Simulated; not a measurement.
# BiTe: a strain scan

Aim: for BiTe, see how energy and stress answer to the strain pattern (0, 0, 0, 0, 1, 0).

Method: DFT LDA, scalar-relativistic, plane waves, PAW.

### Step 1. The structure to begin with

It takes space group R-3m (No. 166, trigonal). The conventional cell has a = 4.845 Å, b = 4.845 Å, c = 9.952 Å, α = 90.00°, β = 90.00°, γ = 120.00°. Around Bi (site symmetry -3m) lie 6 Te at 3.25 Å. Te (site symmetry -3m) has 6 Bi at 3.25 Å as nearest neighbours.

As a file:

```xyz
2
Lattice="2.4227 1.3988 3.3173 -2.4227 1.3988 3.3173 0.0000 -2.7975 3.3173" Properties=species:S:1:pos:R:3 pbc="T T T"
Bi    0.0000    0.0000    4.9759
Te    0.0000    0.0000    0.0000
```

The structure comes from the Materials Project (structure only).

### Step 2. Quick check of gap, pressure and forces

The input, input.yaml:

```yaml
crystal:
  lattice:
    - [2.4227077728, 1.3987509848, 3.3172919545]
    - [-2.4227077728, 1.3987509848, 3.3172919545]
    - [0.0, -2.7975019696, 3.3172919545]
  atoms:
    - { symbol: Bi, position: [0.5, 0.5, 0.5] }
    - { symbol: Te, position: [0.0, 0.0, 0.0] }
basis:
  ecutwfc: 420
kpoints:
  mp_grid: { grid: [6, 6, 6] }
hamiltonian:
  xc: lda
scf:
  occupations: { method: gaussian, width: 0.1 }
output:
  forces: true
  stress: true
  eigenvalues: true
```

Started as:

```sh
$ dft run input.yaml --threads 1 --pin off --max-ram 2560MiB --backend cpu --events-out ev --progress --plain --runs-dir out
```

The log of the run (excerpt; [...] marks lines left out):

```text
Warning: RAYON_NUM_THREADS=1 ignored (pool sized by the plan → 1); use --threads N
[...]
Pseudopotentials: kind: paw
Pseudopotential: Bi, paw, valence charge 15, recommended cutoff 420 eV (normal), Bi.paw
Pseudopotential: Te, paw, valence charge 16, recommended cutoff 420 eV (normal), Te.paw
Functional definition: SPW92
[...]
Crystal: 2 atoms, lattice volume = 67.449 Å³
Basis set: ecut = 420 eV, 1307 PW (Γ)
Bands: 20, of which v1, the nominal top of the filled ones, is band 16 counted from 1 (15 counted from 0)
Symmetry: 12 space group operations
Space group: R-3m (ITA 166), of the structure as read, at distance tolerance 4.1e-5 Å
k-points: 32 of 216
[...]
SCF iter   1: F=—  HF=-18913.183778 eV  |F-HF|=—  |Δ(HF+E_count)|=         —  Δρ=3.93e-3  dr2=6.45e-3  ethr=1.77e-3  ⟨swp⟩=6.3  Hψ=3274  notcnv=0
[...]
SCF iter   6: F=-18913.179595 eV  HF=-18913.179595 eV  |F-HF|=1.57e-8  |Δ(HF+E_count)|=   5.34e-7  Δρ=8.37e-6  dr2=9.13e-8  ethr=3.23e-10  ⟨swp⟩=6.7  Hψ=3824  notcnv=0
[...]
SCF converged after 6 iterations
Free energy (F): -18913.179595 eV
[...]
E sigma→0 (E₀):  -18913.176615 eV
Entropy (-TS):   -0.005960 eV (-2.980 meV/atom)
Fermi energy:    9.462458 eV
[...]
--- Forces (eV/Å), atoms counted from 1 ---
  atom   1  Bi     0.00000000     0.00000000    -0.00000000
  atom   2  Te     0.00000000     0.00000000     0.00000000
[...]
--- Stress (GPa, compression-positive) ---
       -3.771128      -0.000000      -0.000000
       -0.000000      -3.771128       0.000000
       -0.000000       0.000000      -3.370332
  P = ⅓ Tr σ = -3.6375 GPa (-36.375 kbar)
--- Band table (eV; the first three rows and the last of 32) ---
  k-point 0: bands = ["-27.5927", "-27.5927", "-27.5564", "-27.5564", "-27.5408", "-13.5693", "-13.5693", "-13.5583", "-13.5583", "-13.5409", "-4.0093", "1.1239", "6.6207", "6.6207", "7.9269", "11.3599", "11.9771", "11.9771", "13.6494", "13.6494"]
[...]
```

Wall time 2.7 s (1 thread of Arm Neoverse V1, shared host); peak memory 0.33 GiB.

The cell is taken as given, not relaxed at this level.

### Step 3. Zero of the scan

input.yaml: that of step 2 with these lines changed.

```diff
@@ -15,3 +15,3 @@
 scf:
-  occupations: { method: gaussian, width: 0.1 }
+  occupations: { method: gaussian, width: 0.15 }
 output:
```

Started as:

```sh
$ dft run input.yaml --threads 1 --pin off --max-ram 2560MiB --backend cpu --events-out ev --progress --plain --runs-dir out
```

The log of the run (excerpt; [...] marks lines left out):

```text
Warning: RAYON_NUM_THREADS=1 ignored (pool sized by the plan → 1); use --threads N
[...]
[... 4 set-up lines as earlier in the session ...]
[...]
Crystal: 2 atoms, lattice volume = 67.449 Å³
Basis set: ecut = 420 eV, 1307 PW (Γ)
Bands: 20, of which v1, the nominal top of the filled ones, is band 16 counted from 1 (15 counted from 0)
[... 2 set-up lines as earlier in the session ...]
k-points: 32 of 216
[...]
SCF iter   1: F=—  HF=-18913.187323 eV  |F-HF|=—  |Δ(HF+E_count)|=         —  Δρ=3.93e-3  dr2=6.50e-3  ethr=1.77e-3  ⟨swp⟩=6.1  Hψ=3232  notcnv=0
[...]
SCF iter   6: F=-18913.183119 eV  HF=-18913.183119 eV  |F-HF|=1.12e-8  |Δ(HF+E_count)|=   5.02e-7  Δρ=8.58e-6  dr2=9.18e-8  ethr=3.23e-10  ⟨swp⟩=6.4  Hψ=3864  notcnv=0
[...]
SCF converged after 6 iterations
Free energy (F): -18913.183119 eV
[...]
E sigma→0 (E₀):  -18913.176844 eV
Entropy (-TS):   -0.012549 eV (-6.274 meV/atom)
Fermi energy:    9.462114 eV
[...]
--- Forces (eV/Å), atoms counted from 1 ---
  atom   1  Bi     0.00000000     0.00000000    -0.00000000
  atom   2  Te     0.00000000     0.00000000    -0.00000000
[...]
--- Stress (GPa, compression-positive) ---
       -3.777111      -0.000000      -0.000000
        0.000000      -3.777111      -0.000000
       -0.000000      -0.000000      -3.316191
  P = ⅓ Tr σ = -3.6235 GPa (-36.235 kbar)
--- Band table (eV; the first three rows and the last of 32) ---
  k-point 0: bands = ["-27.5921", "-27.5921", "-27.5559", "-27.5559", "-27.5404", "-13.5677", "-13.5677", "-13.5574", "-13.5574", "-13.5403", "-4.0088", "1.1245", "6.6211", "6.6211", "7.9272", "11.3597", "11.9778", "11.9778", "13.6496", "13.6496"]
[...]
```

Run time: 2.7 s. Hardware: 1 thread of Arm Neoverse V1, shared host; peak memory 0.33 GiB.

Reference values: F = -18913.1831 eV; pressure -3.62 GPa; largest force 0.000 eV/Å; gap on the mesh none (metal).

### Step 4. Next: a strain scan

The cell is strained by ε times the Voigt pattern (0, 0, 0, 0, 1, 0) (xx, yy, zz, yz, xz, xy; engineering shear), with fractional coordinates fixed (clamped ions). The stress on the pattern is the sum of the stress components weighted by it, tension positive.

### Step 5. Point ε = -0.1000

input.yaml: that of step 3 with these lines changed.

```diff
@@ -2,5 +2,5 @@
   lattice:
-    - [2.4227077728, 1.3987509848, 3.3172919545]
-    - [-2.4227077728, 1.3987509848, 3.3172919545]
-    - [0.0, -2.7975019696, 3.3172919545]
+    - [2.2568431751, 1.3987509848, 3.1961565659]
+    - [-2.5885723705, 1.3987509848, 3.4384273431]
+    - [-0.1658645977, -2.7975019696, 3.3172919545]
   atoms:
```

Started as:

```sh
$ dft run input.yaml --threads 1 --pin off --max-ram 2560MiB --backend cpu --events-out ev --progress --plain --runs-dir out
```

The log of the run (excerpt; [...] marks lines left out):

```text
Warning: RAYON_NUM_THREADS=1 ignored (pool sized by the plan → 1); use --threads N
[...]
[... 4 set-up lines as earlier in the session ...]
[...]
Crystal: 2 atoms, lattice volume = 67.281 Å³
Basis set: ecut = 420 eV, 1309 PW (Γ)
Bands: 20, of which v1, the nominal top of the filled ones, is band 16 counted from 1 (15 counted from 0)
Symmetry: 2 space group operations
Space group: P-1 (ITA 2), of the structure as read, at distance tolerance 4.1e-5 Å
k-points: 112 of 216
[...]
SCF iter   1: F=—  HF=-18913.139518 eV  |F-HF|=—  |Δ(HF+E_count)|=         —  Δρ=4.00e-3  dr2=6.75e-3  ethr=1.77e-3  ⟨swp⟩=6.1  Hψ=11340  notcnv=0
[...]
SCF iter   7: F=-18913.135433 eV  HF=-18913.135433 eV  |F-HF|=1.95e-9  |Δ(HF+E_count)|=   4.60e-8  Δρ=2.53e-6  dr2=7.88e-9  ethr=3.23e-10  ⟨swp⟩=7.4  Hψ=12026  notcnv=0
[...]
SCF converged after 7 iterations
Free energy (F): -18913.135433 eV
[...]
E sigma→0 (E₀):  -18913.128082 eV
Entropy (-TS):   -0.014703 eV (-7.351 meV/atom)
Fermi energy:    9.513625 eV
[...]
--- Forces (eV/Å), atoms counted from 1 ---
  atom   1  Bi     0.00000000     0.00000000     0.00000000
  atom   2  Te     0.00000000     0.00000000     0.00000000
[...]
--- Stress (GPa, compression-positive) ---
       -3.292618      -1.497723       2.404898
       -1.497723      -3.304895      -0.287902
        2.404898      -0.287902      -2.736587
  P = ⅓ Tr σ = -3.1114 GPa (-31.114 kbar)
--- Band table (eV; the first three rows and the last of 112) ---
  k-point 0: bands = ["-27.5588", "-27.5547", "-27.5295", "-27.5082", "-27.5004", "-13.5625", "-13.5564", "-13.5362", "-13.5212", "-13.5108", "-4.0226", "1.1711", "6.0841", "7.1877", "8.0107", "10.8549", "11.7711", "12.9330", "13.5744", "13.8169"]
[...]
```

Run time: 8.5 s. Hardware: 1 thread of Arm Neoverse V1, shared host; peak memory 0.4 GiB.

### Step 6. At ε = 0.0750

input.yaml: that of step 5 with these lines changed.

```diff
@@ -2,5 +2,5 @@
   lattice:
-    - [2.2568431751, 1.3987509848, 3.1961565659]
-    - [-2.5885723705, 1.3987509848, 3.4384273431]
-    - [-0.1658645977, -2.7975019696, 3.3172919545]
+    - [2.5471062211, 1.3987509848, 3.408143496]
+    - [-2.2983093245, 1.3987509848, 3.226440413]
+    - [0.1243984483, -2.7975019696, 3.3172919545]
   atoms:
```

Started as:

```sh
$ dft run input.yaml --threads 1 --pin off --max-ram 2560MiB --backend cpu --events-out ev --progress --plain --runs-dir out
```

The log of the run (excerpt; [...] marks lines left out):

```text
[...]
SCF converged after 7 iterations
Free energy (F): -18913.156417 eV
[...]
E sigma→0 (E₀):  -18913.149211 eV
Entropy (-TS):   -0.014411 eV (-7.206 meV/atom)
Fermi energy:    9.486943 eV
[...]
--- Forces (eV/Å), atoms counted from 1 ---
  atom   1  Bi     0.00000000     0.00000000     0.00000000
  atom   2  Te     0.00000000     0.00000000     0.00000000
[...]
--- Stress (GPa, compression-positive) ---
       -3.568822       1.018696      -1.850150
        1.018696      -3.542594      -0.217116
       -1.850150      -0.217116      -2.917081
  P = ⅓ Tr σ = -3.3428 GPa (-33.428 kbar)
--- Band table (eV; the first three rows and the last of 112) ---
  k-point 0: bands = ["-27.5750", "-27.5725", "-27.5446", "-27.5288", "-27.5197", "-13.5650", "-13.5607", "-13.5438", "-13.5334", "-13.5230", "-4.0166", "1.1508", "6.2155", "7.0432", "7.9743", "11.0273", "11.7694", "12.6556", "13.5844", "13.7661"]
[...]
```

Run time: 8.3 s. Hardware: 1 thread of Arm Neoverse V1, shared host; peak memory 0.4 GiB.

### Step 7. At ε = -0.0500

input.yaml: that of step 6 with these lines changed.

```diff
@@ -2,5 +2,5 @@
   lattice:
-    - [2.5471062211, 1.3987509848, 3.408143496]
-    - [-2.2983093245, 1.3987509848, 3.226440413]
-    - [0.1243984483, -2.7975019696, 3.3172919545]
+    - [2.3397754739, 1.3987509848, 3.2567242602]
+    - [-2.5056400717, 1.3987509848, 3.3778596488]
+    - [-0.0829322989, -2.7975019696, 3.3172919545]
   atoms:
```

Started as:

```sh
$ dft run input.yaml --threads 1 --pin off --max-ram 2560MiB --backend cpu --events-out ev --progress --plain --runs-dir out
```

The log of the run (excerpt; [...] marks lines left out):

```text
Warning: RAYON_NUM_THREADS=1 ignored (pool sized by the plan → 1); use --threads N
[...]
[... 4 set-up lines as earlier in the session ...]
[...]
Crystal: 2 atoms, lattice volume = 67.407 Å³
Basis set: ecut = 420 eV, 1305 PW (Γ)
Bands: 20, of which v1, the nominal top of the filled ones, is band 16 counted from 1 (15 counted from 0)
[... 2 set-up lines as earlier in the session ...]
k-points: 112 of 216
[...]
SCF iter   1: F=—  HF=-18913.175648 eV  |F-HF|=—  |Δ(HF+E_count)|=         —  Δρ=3.98e-3  dr2=6.78e-3  ethr=1.77e-3  ⟨swp⟩=6.1  Hψ=11379  notcnv=0
[...]
SCF iter   6: F=-18913.171573 eV  HF=-18913.171574 eV  |F-HF|=9.48e-9  |Δ(HF+E_count)|=   2.54e-7  Δρ=9.01e-6  dr2=9.17e-8  ethr=3.23e-10  ⟨swp⟩=6.6  Hψ=13599  notcnv=0
[...]
SCF converged after 6 iterations
Free energy (F): -18913.171573 eV
[...]
E sigma→0 (E₀):  -18913.164948 eV
Entropy (-TS):   -0.013250 eV (-6.625 meV/atom)
Fermi energy:    9.467045 eV
[...]
--- Forces (eV/Å), atoms counted from 1 ---
  atom   1  Bi     0.00000000     0.00000000     0.00000000
  atom   2  Te     0.00000000     0.00000000     0.00000000
[...]
--- Stress (GPa, compression-positive) ---
       -3.715349      -0.581393       1.225164
       -0.581393      -3.717525      -0.119149
        1.225164      -0.119149      -3.087241
  P = ⅓ Tr σ = -3.5067 GPa (-35.067 kbar)
--- Band table (eV; the first three rows and the last of 112) ---
  k-point 0: bands = ["-27.5855", "-27.5842", "-27.5537", "-27.5429", "-27.5321", "-13.5666", "-13.5638", "-13.5510", "-13.5445", "-13.5326", "-4.0123", "1.1362", "6.3486", "6.9009", "7.9481", "11.1885", "11.7891", "12.3986", "13.6004", "13.7214"]
[...]
```

Run time: 8.4 s. Hardware: 1 thread of Arm Neoverse V1, shared host; peak memory 0.4 GiB.

(Part 1 of 2 ends here.)
